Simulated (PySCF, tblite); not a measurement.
# Pivaloyl Chloride (C5H9ClO): geometry, infrared bands and NMR shifts

What infrared bands and NMR shifts should Pivaloyl Chloride (C5H9ClO) (`CC(C)(C)C(=O)Cl`) show?

Programs: tblite 0.8.0 and PySCF 2.14.0, with density-fitted response routines of our own. Each step states its level of theory. These are calculated values for one molecule in the gas phase, unless marked as measured. Atoms are numbered from 0 throughout.

## 1. The molecule as given

16 atoms, charge 0, multiplicity 1; geometry from: force field or distance geometry start.

Bonds of the start (Å): C0–C1 1.53, C1–C2 1.53, C1–C3 1.54, C1–C4 1.55, C4–O5 1.23, C4–Cl6 1.74, C0–H7 1.10, C0–H8 1.09, C0–H9 1.10, C2–H10 1.09, C2–H11 1.11, C2–H12 1.09, C3–H13 1.10, C3–H14 1.10, C3–H15 1.08.

## 2. Optimising the geometry with GFN2-xTB

What the job is given:

```
{"job": {"kind": "relax", "xc": "GFN2-xTB", "basis": "xTB"}, "charge": 0, "multiplicity": 1}
C      0.189900     1.375300    -0.634100
C     -0.084500     0.024900     0.037500
C     -0.259700    -1.042900    -1.044500
C      1.135400    -0.315600     0.911500
C     -1.352600     0.125200     0.924000
O     -2.002800     1.168600     0.996100
Cl    -1.774000    -1.344300     1.751600
H      0.330300     2.177900     0.112300
H      1.083700     1.340700    -1.260300
H     -0.664800     1.670200    -1.266700
H      0.574400    -1.046400    -1.745900
H     -1.184200    -0.852000    -1.624200
H     -0.356600    -2.047500    -0.621400
H      1.237200     0.380500     1.751500
H      1.059000    -1.319700     1.350600
H      2.061500    -0.285700     0.350500
```

Launch:

```bash
$ OMP_NUM_THREADS=1 python probes_run.py task.json out
```

The driver reads the jobs from task.json and runs them one after another.

**Question.** This job is followed by: GFN2-xTB harmonic vibrations, gas phase; GIAO PBE0/pcSseg-1 NMR shielding, non-relativistic, gas phase. Predict these results of the whole session: strongest single infrared mode (GFN2-xTB); zero-point energy (GFN2-xTB); ¹³C shifts against TMS (PBE0/pcSseg-1, means over atoms taken as alike); ¹H shifts against TMS (PBE0/pcSseg-1, means over atoms taken as alike); ¹⁷O shifts against H2O (PBE0/pcSseg-1); ³⁵Cl shifts against HCl (PBE0/pcSseg-1).

**Answer**, as computed:

```
                                                               quantity                                 value
                              strongest single infrared mode (GFN2-xTB)                 1830 cm⁻¹, 392 km/mol
                                           zero-point energy (GFN2-xTB)                         81.6 kcal/mol
¹³C shifts against TMS (PBE0/pcSseg-1, means over atoms taken as alike)                 191.3, 49.6, 29.3 ppm
 ¹H shifts against TMS (PBE0/pcSseg-1, means over atoms taken as alike)                              1.32 ppm
                                 ¹⁷O shifts against H2O (PBE0/pcSseg-1)                             589.3 ppm
                                ³⁵Cl shifts against HCl (PBE0/pcSseg-1)                               407 ppm
                               measured, and computed on the same scale  C1 δ 49.4, 49.6; C0 δ 27.1, 29.3 ppm
```

In words: Relaxing lowered the energy by 0.210 eV in 33 steps; the close pair that moved most is C4–O5, from 1.232 to 1.184 Å. No mode is imaginary among the 42: a minimum at this level. The strongest single mode, at 1830 cm⁻¹, moves mainly C4 and O5. Unscaled tight-binding wavenumbers are off by several per cent, some by more. Its intensities can rank the bands wrongly. At PBE0/pcSseg-1: The widest tensor belongs to O5: span 880 ppm, with a paramagnetic part of -651 ppm. 2 measured ¹³C shifts can be compared: mean absolute error 1.2 ppm, mean signed error +1.2 ppm. Vibration, temperature and solvent are missing from the calculation, and it holds one conformer, so part of the miss against the measured shifts is not the functional's.

**Sources of the measured values.**

From Pretsch, Buehlmann, Badertscher, Structure Determination of Organic Compounds, 4th ed. (2009), for a solution: ¹³C shift of C1 against TMS 49.4 ppm; ¹³C shift of C0, C2, C3 against TMS 27.1 ppm.

One of the runs behind this, the PBE0/pcSseg-1 NMR shielding run (16 atoms in its input), took 23 s (wall time) on one thread (processor not recorded).
